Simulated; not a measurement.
# YSi2Ir2: a trial structure relaxed

Where does YSi2Ir2 go from the start given, structure reported for this formula (I4/mmm, No. 139)?

The COD entry's cell or inner coordinates are ideal or old and differ from later refinements, so a difference from it is no clean test against experiment.

Program: an electronic-structure code. Level of theory: DFT PBEsol, scalar-relativistic, plane waves, PAW. These are calculated values, not measurements.

1 further run of the same task is left out (it didn't finish).

### 1 The starting structure

It takes space group I4/mmm (No. 139, tetragonal). Conventional cell: a = 4.050 Å, b = 4.050 Å, c = 9.905 Å, α = 90.00°, β = 90.00°, γ = 90.00°. Y (site symmetry 4/mmm) has 8 Si at 3.12 Å and 8 Ir at 3.20 Å as nearest neighbours. Si (site symmetry 4mm) has 4 Ir at 2.37 Å and 1 Si at 2.48 Å and 4 Y at 3.12 Å as nearest neighbours. Ir (site symmetry -4m2) is surrounded by 4 Si at 2.37 Å.

Structure file:

```cif
data_structure
_symmetry_space_group_name_H-M 'I4/mmm'
_symmetry_Int_Tables_number 139
_cell_length_a 4.0500
_cell_length_b 4.0500
_cell_length_c 9.9050
_cell_angle_alpha 90.000
_cell_angle_beta 90.000
_cell_angle_gamma 90.000
_cell_volume 162.47
loop_
_atom_site_label
_atom_site_type_symbol
_atom_site_symmetry_multiplicity
_atom_site_Wyckoff_symbol
_atom_site_fract_x
_atom_site_fract_y
_atom_site_fract_z
_atom_site_occupancy
Y1 Y 2 a 0.00000 0.00000 0.00000 1
Si1 Si 4 e 0.00000 0.00000 0.37500 1
Ir1 Ir 4 d 0.00000 0.50000 0.25000 1
```

### 2 A first look at the start

File input.yaml:

```yaml
crystal:
  lattice:
    - [-2.025, 2.025, 4.9525]
    - [2.025, -2.025, 4.9525]
    - [2.025, 2.025, -4.9525]
  atoms:
    - { symbol: "Y", position: [0.0, 0.0, 0.0] }
    - { symbol: Si, position: [0.375, 0.375, 0.0] }
    - { symbol: Si, position: [0.625, 0.625, 0.0] }
    - { symbol: Ir, position: [0.75, 0.25, 0.5] }
    - { symbol: Ir, position: [0.25, 0.75, 0.5] }
basis:
  ecutwfc: 420
kpoints:
  mp_grid: { grid: [6, 6, 6] }
hamiltonian:
  xc: pbesol
scf:
  occupations: { method: gaussian, width: 0.1 }
  lower_state_search: "off"
output:
  forces: true
  stress: true
  eigenvalues: true
```

Command:

```bash
> dft run input.yaml --threads 1 --pin off --max-ram 2560MiB --backend cpu --events-out ev --progress --plain --runs-dir out
```

The log of the run (excerpt; [...] marks lines left out):

```text
[...]
SCF converged after 7 iterations
Free energy (F): -28641.753584 eV
[...]
E sigma→0 (E₀):  -28641.749651 eV
Entropy (-TS):   -0.007866 eV (-1.573 meV/atom)
Fermi energy:    16.546474 eV
[...]
--- Forces (eV/Å), atoms counted from 1 ---
  atom   1  Y     -0.00000000     0.00000000     0.00000000
  atom   2  Si     0.00000000    -0.00000000     0.81064406
  atom   3  Si    -0.00000000     0.00000000    -0.81064406
  atom   4  Ir     0.00000000     0.00000000    -0.00000000
  atom   5  Ir    -0.00000000     0.00000000     0.00000000
[...]
--- Stress (GPa, compression-positive) ---
       -0.054480       0.000000       0.000000
        0.000000      -0.054480       0.000000
        0.000000      -0.000000       0.735063
  P = ⅓ Tr σ = 0.2087 GPa (2.087 kbar)
--- Band table (eV; the first three rows and the last of 30) ---
[...]
```

Wall time 5.5 s (1 thread of Arm Neoverse V1, shared host); peak memory 0.38 GiB.

Read-out: pressure 0.2 GPa, largest force 0.81 eV/Å, gap on this mesh none (metal). With stress or forces this large, a rough relaxation on a coarse mesh goes ahead of the careful one.

### 3 Rough relaxation on the coarse mesh

Edit input.yaml of step 2 so:

```diff
@@ -24 +24,6 @@
   eigenvalues: true
+relax:
+  adjacent_minimum: "off"
+  f_tol: 0.04
+  max_steps: 70
+  cell: { stress_tol: 0.4 }
```

Command:

```bash
> dft run input.yaml --threads 1 --pin off --max-ram 2560MiB --backend cpu --events-out ev --progress --plain --runs-dir out
```

The log of the run:

```text
Warning: RAYON_NUM_THREADS=1 ignored (pool sized by the plan → 1); use --threads N
Engine: dft, aarch64-unknown-linux-gnu
Pseudopotentials: kind: paw
Pseudopotential: Y, paw, valence charge 11, recommended cutoff 420 eV (normal), Y.paw
Pseudopotential: Si, paw, valence charge 4, recommended cutoff 420 eV (normal), Si.paw
Pseudopotential: Ir, paw, valence charge 17, recommended cutoff 420 eV (normal), Ir.paw
Functional definition: PBEsol
  exchange = pbesol_x
  correlation = pbesol_c
Crystal: 5 atoms, lattice volume = 81.233 Å³
Basis set: ecut = 420 eV, 1621 PW (Γ), exchange–correlation on 80×80×80 points (8 copies of the dense FFT grid, shifted against one another)
Bands: 32, of which v1, the nominal top of the filled ones, is band 27 counted from 1 (26 counted from 0)
Symmetry: 16 space group operations
Space group: I4/mmm (ITA 139), of the structure as read, at distance tolerance 4.3e-5 Å
k-points: 30 of 216
Non-local potential: Y, projectors of the file, l = 0: 3, l = 1: 2, l = 2: 2, l = 3: 1
Non-local potential: Si, projectors of the file, l = 0: 2, l = 1: 2, l = 2: 2
Non-local potential: Ir, projectors of the file, l = 0: 3, l = 1: 2, l = 2: 2, l = 3: 1
PAW form: soft (Blöchl's): semilocal exchange-correlation on the pseudo side does not see the compensation charge
PAW frozen core: Y, regenerated for the run's functional, and the local potential with it (the file was generated under x = pbe(κ = 0.804, μ = 0.2195149727645171), c = pbe(β = 0.06672455060314922))
PAW frozen core: Si, regenerated for the run's functional, and the local potential with it (the file was generated under x = pbe(κ = 0.804, μ = 0.2195149727645171), c = pbe(β = 0.06672455060314922))
PAW frozen core: Ir, regenerated for the run's functional, and the local potential with it (the file was generated under x = pbe(κ = 0.804, μ = 0.2195149727645171), c = pbe(β = 0.06672455060314922))
PAW one-centre angular grid: Y, 590 points (default); XC on 64 Gauss nodes
PAW one-centre angular grid: Si, 110 points (default); XC on 64 Gauss nodes
PAW one-centre angular grid: Ir, 590 points (default); XC on 64 Gauss nodes
Initial density: superposition of atomic densities (neutral atoms: chi_scale 0, normalization atom), corrected by the library's trained network
Initial wavefunctions: pseudopotential atomic-orbital guess
Functional: x = pbesol(κ = 0.804, μ = 0.12345679012345678), c = pbesol(β = 0.046)
SCF iter   1: F=—  HF=-28641.755001 eV  |F-HF|=—  |Δ(HF+E_count)|=         —  Δρ=3.56e-3  dr2=8.53e-3  ethr=1.77e-3  ⟨swp⟩=5.3  Hψ=3791  notcnv=0
preconditioner: auto → Kerker (q_TF=auto, 2.541 Å⁻¹)  [metal: Δε(μ)=0.064 eV  Ē_g=10.038 eV  σ=0.100 eV  W_gap=0.34  n_scr=32 (ndim 8)  ℏωp=24.4 eV  f_vac=0.000  D(μ)=1.54/eV (n_scr^D=10)]
SCF iter   2: F=—  HF=-28641.754474 eV  |F-HF|=—  |Δ(HF+E_count)|=   5.27e-4  Δρ=2.09e-3  dr2=3.43e-3  ethr=1.61e-5  ⟨swp⟩=2.0  Hψ=1341  notcnv=0
SCF iter   3: F=—  HF=-28641.753640 eV  |F-HF|=—  |Δ(HF+E_count)|=   8.35e-4  Δρ=3.25e-4  dr2=1.85e-4  ethr=6.48e-6  ⟨swp⟩=2.0  Hψ=1355  notcnv=0
SCF iter   4: F=—  HF=-28641.753584 eV  |F-HF|=—  |Δ(HF+E_count)|=   5.54e-5  Δρ=1.18e-4  dr2=3.18e-5  ethr=3.49e-7  ⟨swp⟩=2.0  Hψ=1361  notcnv=0
SCF iter   5: F=—  HF=-28641.753585 eV  |F-HF|=—  |Δ(HF+E_count)|=   2.61e-7  Δρ=4.65e-5  dr2=3.45e-6  ethr=6.00e-8  ⟨swp⟩=2.1  Hψ=1265  notcnv=0
SCF iter   6: F=—  HF=-28641.753584 eV  |F-HF|=—  |Δ(HF+E_count)|=   8.09e-7  Δρ=1.17e-5  dr2=1.71e-7  ethr=6.50e-9  ⟨swp⟩=2.0  Hψ=1337  notcnv=0
SCF iter   7: F=-28641.753584 eV  HF=-28641.753584 eV  |F-HF|=2.12e-9  |Δ(HF+E_count)|=   4.37e-8  Δρ=1.76e-6  dr2=3.55e-9  ethr=1.89e-10  ⟨swp⟩=7.5  Hψ=3757  notcnv=0
SCF 1 converged in 7 iterations: F = -28641.753584 eV  dr2 = 3.55e-9
relax step   1: F+E_penalty+E_count = -28641.75358372 eV  Δ(F+E_penalty+E_count) = +0.000e0 eV  max|allowed force component| = 8.106e-1 eV/Å  Δτ_max = 0.0000 Å  P = +0.209 GPa  Ω = 81.233 Å³  (7 SCF iters, dr2 threshold 1.00e-7 eV, accepted)
Crystal: 5 atoms, lattice volume = 80.435 Å³
Basis set: ecut = 420 eV, 1589 PW (Γ), exchange–correlation on 80×80×80 points (8 copies of the dense FFT grid, shifted against one another)
Initial density: handed on by an earlier stage of this run
Initial wavefunctions: those handed on with the density
iter 1 solved again at ethr=2.11e-5 eV; its pass at ethr=3.10e-3 eV (dr2=1.12e-2 eV) is discarded
SCF iter   1: F=—  HF=-28641.771522 eV  |F-HF|=—  |Δ(HF+E_count)|=         —  Δρ=3.42e-3  dr2=9.56e-3  ethr=2.11e-5  ⟨swp⟩=1.1  Hψ=4674  notcnv=0
preconditioner: auto → Kerker (q_TF=auto, 2.545 Å⁻¹)  [metal: Δε(μ)=0.030 eV  Ē_g=10.022 eV  σ=0.100 eV  W_gap=0.16  n_scr=24 (ndim 8)  ℏωp=24.5 eV  f_vac=0.000  D(μ)=1.63/eV (n_scr^D=10)]
SCF iter   2: F=—  HF=-28641.769701 eV  |F-HF|=—  |Δ(HF+E_count)|=   1.82e-3  Δρ=1.75e-3  dr2=2.88e-3  ethr=1.80e-5  ⟨swp⟩=1.1  Hψ=963  notcnv=0
SCF iter   3: F=—  HF=-28641.768939 eV  |F-HF|=—  |Δ(HF+E_count)|=   7.62e-4  Δρ=2.51e-4  dr2=7.48e-5  ethr=5.43e-6  ⟨swp⟩=2.1  Hψ=1257  notcnv=0
SCF iter   4: F=—  HF=-28641.768928 eV  |F-HF|=—  |Δ(HF+E_count)|=   1.13e-5  Δρ=4.31e-5  dr2=2.05e-6  ethr=1.41e-7  ⟨swp⟩=2.1  Hψ=1357  notcnv=0
iter 5 did not close the SCF: its close was put off for the readings that it lacked (scf_convergence_deferred on its scf_iter line)
SCF iter   5: F=-28641.768927 eV  HF=-28641.768927 eV  |F-HF|=8.75e-8  |Δ(HF+E_count)|=   3.73e-7  Δρ=1.05e-5  dr2=1.36e-7  ethr=3.87e-9  ⟨swp⟩=2.1  Hψ=1253  notcnv=0
SCF iter   6: F=-28641.768927 eV  HF=-28641.768927 eV  |F-HF|=5.12e-9  |Δ(HF+E_count)|=   3.03e-8  Δρ=1.98e-6  dr2=6.98e-9  ethr=2.57e-10  ⟨swp⟩=2.6  Hψ=3470  notcnv=0
SCF 2 converged in 6 iterations: F = -28641.768927 eV  dr2 = 6.98e-9
relax step   2: F+E_penalty+E_count = -28641.76892713 eV  Δ(F+E_penalty+E_count) = -1.534e-2 eV  max|allowed force component| = 7.805e-2 eV/Å  Δτ_max = 0.0406 Å  P = +0.888 GPa  Ω = 80.435 Å³  energy of the carried Pulay correction = +1.973e-4 eV  (6 SCF iters, dr2 threshold 5.00e-7 eV, accepted)
Crystal: 5 atoms, lattice volume = 80.878 Å³
iter 1 solved again at ethr=3.38e-6 eV; its pass at ethr=3.10e-3 eV (dr2=1.79e-3 eV) is discarded
SCF iter   1: F=—  HF=-28641.783394 eV  |F-HF|=—  |Δ(HF+E_count)|=         —  Δρ=1.79e-3  dr2=1.90e-3  ethr=3.38e-6  ⟨swp⟩=2.0  Hψ=5305  notcnv=0
preconditioner: auto → Kerker (q_TF=auto, 2.543 Å⁻¹)  [metal: Δε(μ)=0.009 eV  Ē_g=10.004 eV  σ=0.100 eV  W_gap=0.05  n_scr=32 (ndim 8)  ℏωp=24.4 eV  f_vac=0.000  D(μ)=1.77/eV (n_scr^D=10)]
SCF iter   2: F=—  HF=-28641.782910 eV  |F-HF|=—  |Δ(HF+E_count)|=   4.84e-4  Δρ=9.70e-4  dr2=6.38e-4  ethr=3.38e-6  ⟨swp⟩=1.0  Hψ=960  notcnv=0
SCF iter   3: F=—  HF=-28641.782677 eV  |F-HF|=—  |Δ(HF+E_count)|=   2.33e-4  Δρ=1.32e-4  dr2=9.84e-6  ethr=1.20e-6  ⟨swp⟩=2.0  Hψ=1384  notcnv=0
SCF iter   4: F=—  HF=-28641.782677 eV  |F-HF|=—  |Δ(HF+E_count)|=   6.79e-7  Δρ=2.94e-5  dr2=7.74e-7  ethr=1.86e-8  ⟨swp⟩=2.1  Hψ=1697  notcnv=0
iter 5 did not close the SCF: its close was put off for the readings that it lacked (scf_convergence_deferred on its scf_iter line)
SCF iter   5: F=-28641.782677 eV  HF=-28641.782677 eV  |F-HF|=3.46e-8  |Δ(HF+E_count)|=   1.50e-7  Δρ=9.30e-6  dr2=5.70e-8  ethr=1.46e-9  ⟨swp⟩=2.7  Hψ=1538  notcnv=0
SCF iter   6: F=-28641.782677 eV  HF=-28641.782677 eV  |F-HF|=3.51e-9  |Δ(HF+E_count)|=   1.54e-8  Δρ=1.72e-6  dr2=4.70e-9  ethr=1.08e-10  ⟨swp⟩=2.1  Hψ=3037  notcnv=0
SCF 3 converged in 6 iterations: F = -28641.782677 eV  dr2 = 4.70e-9
relax step   3: F+E_penalty+E_count = -28641.78267702 eV  Δ(F+E_penalty+E_count) = -1.375e-2 eV  max|allowed force component| = 6.411e-2 eV/Å  Δτ_max = 0.0033 Å  P = -0.398 GPa  Ω = 80.878 Å³  energy of the carried Pulay correction = +8.749e-5 eV  (6 SCF iters, dr2 threshold 5.00e-7 eV, accepted)
Crystal: 5 atoms, lattice volume = 80.737 Å³
iter 1 solved again at ethr=7.71e-8 eV; its pass at ethr=3.10e-3 eV (dr2=4.09e-5 eV) is discarded
SCF iter   1: F=—  HF=-28641.783132 eV  |F-HF|=—  |Δ(HF+E_count)|=         —  Δρ=2.49e-4  dr2=5.52e-5  ethr=7.71e-8  ⟨swp⟩=3.0  Hψ=4632  notcnv=0
preconditioner: auto → Kerker (q_TF=auto, 2.543 Å⁻¹)  [metal: Δε(μ)=0.010 eV  Ē_g=10.017 eV  σ=0.100 eV  W_gap=0.05  n_scr=32 (ndim 8)  ℏωp=24.4 eV  f_vac=0.000  D(μ)=1.74/eV (n_scr^D=10)]
SCF iter   2: F=—  HF=-28641.783120 eV  |F-HF|=—  |Δ(HF+E_count)|=   1.23e-5  Δρ=1.38e-4  dr2=1.71e-5  ethr=7.71e-8  ⟨swp⟩=2.0  Hψ=1320  notcnv=0
iter 3 did not close the SCF: its close was put off for the readings that it lacked (scf_convergence_deferred on its scf_iter line)
SCF iter   3: F=-28641.783114 eV  HF=-28641.783114 eV  |F-HF|=2.38e-7  |Δ(HF+E_count)|=   5.80e-6  Δρ=1.91e-5  dr2=4.21e-7  ethr=3.23e-8  ⟨swp⟩=2.0  Hψ=1384  notcnv=0
iter 4 did not close the SCF: its close was put off for the readings that it lacked (scf_convergence_deferred on its scf_iter line)
SCF iter   4: F=-28641.783114 eV  HF=-28641.783114 eV  |F-HF|=1.83e-8  |Δ(HF+E_count)|=   1.38e-7  Δρ=4.86e-6  dr2=3.31e-8  ethr=7.95e-10  ⟨swp⟩=2.0  Hψ=1391  notcnv=0
iter 5 did not close the SCF: its close was put off for the readings that it lacked (scf_convergence_deferred on its scf_iter line)
SCF iter   5: F=-28641.783114 eV  HF=-28641.783114 eV  |F-HF|=2.31e-9  |Δ(HF+E_count)|=   5.06e-9  Δρ=1.12e-6  dr2=3.11e-9  ethr=6.24e-11  ⟨swp⟩=2.0  Hψ=1431  notcnv=0
SCF iter   6: F=-28641.783114 eV  HF=-28641.783114 eV  |F-HF|=7.64e-11  |Δ(HF+E_count)|=  7.79e-10  Δρ=2.38e-7  dr2=1.12e-10  ethr=5.87e-12  ⟨swp⟩=1.0  Hψ=2440  notcnv=0
SCF 4 converged in 6 iterations: F = -28641.783114 eV  dr2 = 1.12e-10
relax step   4: F+E_penalty+E_count = -28641.78311392 eV  Δ(F+E_penalty+E_count) = -4.369e-4 eV  max|allowed force component| = 4.764e-3 eV/Å  Δτ_max = 0.0020 Å  P = +0.053 GPa  Ω = 80.737 Å³  energy of the carried Pulay correction = +1.224e-4 eV  (6 SCF iters, dr2 threshold 5.00e-7 eV, accepted)
Initial wavefunctions: pseudopotential atomic-orbital guess (no wavefunctions were taken with the density)
iter 1 solved again at ethr=1.09e-7 eV; its pass at ethr=3.10e-3 eV (dr2=5.76e-5 eV) is discarded
SCF iter   1: F=—  HF=-28641.782989 eV  |F-HF|=—  |Δ(HF+E_count)|=         —  Δρ=1.24e-5  dr2=2.03e-8  ethr=1.09e-7  ⟨swp⟩=3.0  Hψ=6322  notcnv=0
eigensolver tolerance schedule: the retry pair's looser diagonalisation over-reported the residual by 2842.18 of it (diagonalisation noise at 0.11 of the residual, at the tolerance the schedule requests for it); recorded, not acted on — ethr = c·dr2/N_el stays at c = 1.0e-1
preconditioner: auto → Kerker (q_TF=auto, 2.543 Å⁻¹)  [metal: Δε(μ)=0.009 eV  Ē_g=10.017 eV  σ=0.100 eV  W_gap=0.05  n_scr=32 (ndim 8)  ℏωp=24.4 eV  f_vac=0.000  D(μ)=1.74/eV (n_scr^D=10)]
SCF iter   2: F=—  HF=-28641.782986 eV  |F-HF|=—  |Δ(HF+E_count)|=   2.87e-6  Δρ=6.39e-6  dr2=4.95e-9  ethr=3.83e-11  ⟨swp⟩=2.8  Hψ=1811  notcnv=0
iter 3 did not close the SCF: its close was put off for the readings that it lacked (scf_convergence_deferred on its scf_iter line)
SCF iter   3: F=-28641.782986 eV  HF=-28641.782986 eV  |F-HF|=7.28e-12  |Δ(HF+E_count)|=  7.49e-10  Δρ=4.27e-7  dr2=5.35e-11  ethr=9.33e-12  ⟨swp⟩=3.0  Hψ=1744  notcnv=0
iter 4 did not close the SCF: its close was put off for the readings that it lacked (scf_convergence_deferred on its scf_iter line)
SCF iter   4: F=-28641.782986 eV  HF=-28641.782986 eV  |F-HF|=3.64e-12  |Δ(HF+E_count)|=  7.28e-12  Δρ=8.75e-8  dr2=1.04e-11  ethr=1.00e-12  ⟨swp⟩=1.0  Hψ=960  notcnv=0
iter 5 did not close the SCF: its close was put off for the readings that it lacked (scf_convergence_deferred on its scf_iter line)
SCF iter   5: F=-28641.782986 eV  HF=-28641.782986 eV  |F-HF|=1.46e-11  |Δ(HF+E_count)|=  1.09e-11  Δρ=1.91e-8  dr2=1.12e-12  ethr=1.00e-12  ⟨swp⟩=1.0  Hψ=960  notcnv=0
iter 6 did not close the SCF: its close was put off for the readings that it lacked (scf_convergence_deferred on its scf_iter line)
SCF iter   6: F=-28641.782986 eV  HF=-28641.782986 eV  |F-HF|=1.09e-11  |Δ(HF+E_count)|=  3.64e-12  Δρ=5.19e-9  dr2=2.65e-14  ethr=1.00e-12  ⟨swp⟩=1.0  Hψ=960  notcnv=0
SCF iter   7: F=-28641.782986 eV  HF=-28641.782986 eV  |F-HF|=1.09e-11  |Δ(HF+E_count)|=  1.46e-11  Δρ=8.93e-10  dr2=8.12e-16  ethr=1.00e-12  ⟨swp⟩=1.0  Hψ=2060  notcnv=0
SCF 5 converged in 7 iterations: F = -28641.782986 eV  dr2 = 8.12e-16
relax step   5: F+E_penalty+E_count = -28641.78298615 eV  Δ(F+E_penalty+E_count) = +1.278e-4 eV  max|allowed force component| = 4.809e-3 eV/Å  Δτ_max = 0.0000 Å  P = +0.053 GPa  Ω = 80.737 Å³  stress off target by 6.94e-2 GPa  SCF on the basis re-selected at this cell (its energy is not comparable with the rows above)  (7 SCF iters)
basis re-selected at this cell: Δ(F+E_penalty+E_count) = +1.278e-4 eV, ΔP = +0.000 GPa vs the last step (what re-selecting the basis moved, of the pressure what is left beyond the Pulay correction that the steps carried, after the strain that the cell walked since its last selection, with what the two solves' SCF thresholds leave and, on support functions, any second-order correction that the steps lacked; it is no measure of the basis error at this ecutwfc). This SCF's stress stands 6.94e-2 GPa from its target on what of the cell is left free (relax.cell.stress_tol is 4.00e-1 GPa) and its largest allowed force component is 4.81e-3 eV/Å (relax.f_tol is 4.00e-2 eV/Å): within both
SCF converged after 7 iterations
Free energy (F): -28641.782986 eV
Harris-Foulkes:  -28641.782986 eV  (|F-HF|=1.09e-11)
Internal energy: -28641.774288 eV  (E = F + TS)
E sigma→0 (E₀):  -28641.778637 eV
Entropy (-TS):   -0.008698 eV (-1.740 meV/atom)
Fermi energy:    16.565181 eV
--- Per-component energies (eV) ---
  E_band       = -433.022324
  E_kinetic    = 1645.199904
  E_local      = -4335.575383  (includes V_loc(G=0)·N_el)
  E_nonlocal   = 253.002980
  E_hartree    = 1716.999838
  E_xc         = -820.818849
  E_vxc        = -900.124700  (∫ρ·V_xc dr)
  E_paw        = -21949.372252  (= ΣΔE_a)
  E_vpaw       = -529.524969  (= ΣTr[D̂ρ^β])
  E_aug_tail   = 0.000167  (compensation charges beyond the density's cutoff)
  E_ewald      = -5151.953159
  E_core_change = 0.742464  (= ΣΔE_core)
  E_smearing   = -0.008698  (= −TS)
  E_closure    = 0.000000  (closes the sum)
  Σ components = -28641.782986   (vs F -28641.782986, Δ=0.00e0)
--- Forces (eV/Å), atoms counted from 1 ---
  atom   1  Y      0.00000000     0.00000000     0.00000000
  atom   2  Si     0.00000000    -0.00000000     0.00480859
  atom   3  Si    -0.00000000     0.00000000    -0.00480859
  atom   4  Ir     0.00000000    -0.00000000     0.00000000
  atom   5  Ir     0.00000000    -0.00000000     0.00000000
  max |Σ_I F_I| component: 6.94e-18 eV/Å
--- Stress (GPa, compression-positive) ---
        0.044514       0.000000       0.000000
        0.000000       0.044514       0.000000
        0.000000       0.000000       0.069408
  P = ⅓ Tr σ = 0.0528 GPa (0.528 kbar)
--- Band table (eV; the first three rows and the last of 30) ---
  k-point 0: bands = ["-75.8601", "-75.8378", "-32.9302", "-32.9302", "-32.6968", "-32.6968", "-32.6605", "-32.6079", "-25.7797", "-5.8518", "-5.8305", "-5.8305", "4.6213", "7.8776", "9.2992", "10.9136", "11.1353", "11.1353", "13.0225", "13.7637", "13.7637", "14.0953", "14.3949", "15.4130", "15.4130", "15.4689", "15.8852", "17.2922", "18.8898", "18.8898", "19.1978", "20.1765"]
  k-point 1: bands = ["-75.8573", "-75.8405", "-32.9377", "-32.8669", "-32.7636", "-32.6912", "-32.6537", "-32.6142", "-25.7768", "-5.8648", "-5.8553", "-5.8468", "5.1749", "8.1102", "9.6741", "10.6197", "11.4517", "11.5167", "12.3037", "12.4024", "14.0501", "14.2712", "14.4598", "14.6698", "14.8483", "15.2554", "15.6953", "17.0244", "17.6453", "19.8698", "19.9565", "20.9549"]
  k-point 2: bands = ["-75.8517", "-75.8461", "-32.9528", "-32.8954", "-32.7389", "-32.6798", "-32.6400", "-32.6269", "-25.7711", "-5.9196", "-5.9046", "-5.8374", "6.2884", "8.4880", "9.3872", "10.3027", "11.3981", "12.1496", "12.3211", "12.3823", "13.2528", "13.3813", "14.1329", "14.5496", "14.6830", "14.7379", "15.3914", "17.2427", "17.8236", "19.9645", "20.4956", "20.9396"]
  k-point 29: bands = ["-75.8601", "-75.8378", "-32.9302", "-32.9302", "-32.6968", "-32.6968", "-32.6611", "-32.6077", "-25.7778", "-5.8805", "-5.8272", "-5.8272", "5.7673", "6.2557", "9.6643", "10.9545", "11.0724", "11.0724", "12.1420", "12.8629", "13.3328", "13.3328", "15.5629", "16.0338", "16.0338", "16.1909", "17.2919", "18.3579", "18.7499", "20.1561", "20.2144", "20.2144"]
--- Relaxed structure (4 steps of the walk, 4 accepted, 1 SCFs on fresh bases) ---
  F+E_penalty+E_count = -28641.78298615 eV   max|allowed force component| = 4.809e-3 eV/Å   (the final SCF, on the basis selected at the relaxed cell)
  cell:  # Å, volume = 80.7372 Å³
    - [-2.018811421324832, 2.018811421324832, 4.952473180223173]
    - [2.018811421324832, -2.018811421324832, 4.952473180223173]
    - [2.018811421324832, 2.018811421324832, -4.952473180223173]
  atoms:
    - { symbol: Y, position: [-1.663793338897494e-19, -1.6637933388974887e-19, 4.710800867058285e-34] }
    - { symbol: Si, position: [0.37857104363274446, 0.37857104363274446, -3.255520978425721e-33] }
    - { symbol: Si, position: [0.6214289563672555, 0.6214289563672555, -4.214486975547437e-33] }
    - { symbol: Ir, position: [0.7499999999999999, 0.25, 0.49999999999999994] }
    - { symbol: Ir, position: [0.25, 0.7499999999999999, 0.49999999999999994] }
```

Run time: 29 s. Hardware: 1 thread of Arm Neoverse V1, shared host; peak memory 0.39 GiB.

Relaxation path:

| step | E - E(step 1) (eV/cell) | largest force component (eV/Å) | pressure (GPa) | volume (Å³) |
| --- | --- | --- | --- | --- |
| 1 | 0.0000 | 0.8106 | 0.21 | 81.23 |
| 2 | -0.0153 | 0.0780 | 0.89 | 80.44 |
| 3 | -0.0291 | 0.0641 | -0.40 | 80.88 |
| 4 | -0.0295 | 0.0048 | 0.05 | 80.74 |
| 5 | -0.0294 | 0.0048 | 0.05 | 80.74 |

Step 1 is the start. Step 5 repeats the geometry before it on a plane-wave basis chosen anew for that cell, so its energy need not be comparable with the rows above.

Lengths and angles in the start's conventional setting:

|  | before | after | change |
| --- | --- | --- | --- |
| a (Å) | 4.050 | 4.038 | -0.3 % |
| b (Å) | 4.050 | 4.038 | -0.3 % |
| c (Å) | 9.905 | 9.905 | 0.0 % |
| volume (Å³/atom) | 16.25 | 16.15 | -0.6 % |
| shortest distance (Å) | 2.374 | 2.387 | +0.6 % |
| space group (0.01 Å) | I4/mmm | I4/mmm | same |

The run keeps the 16 symmetry operations of the start, so it could not have lowered the symmetry.

[end of part 1 of 2]
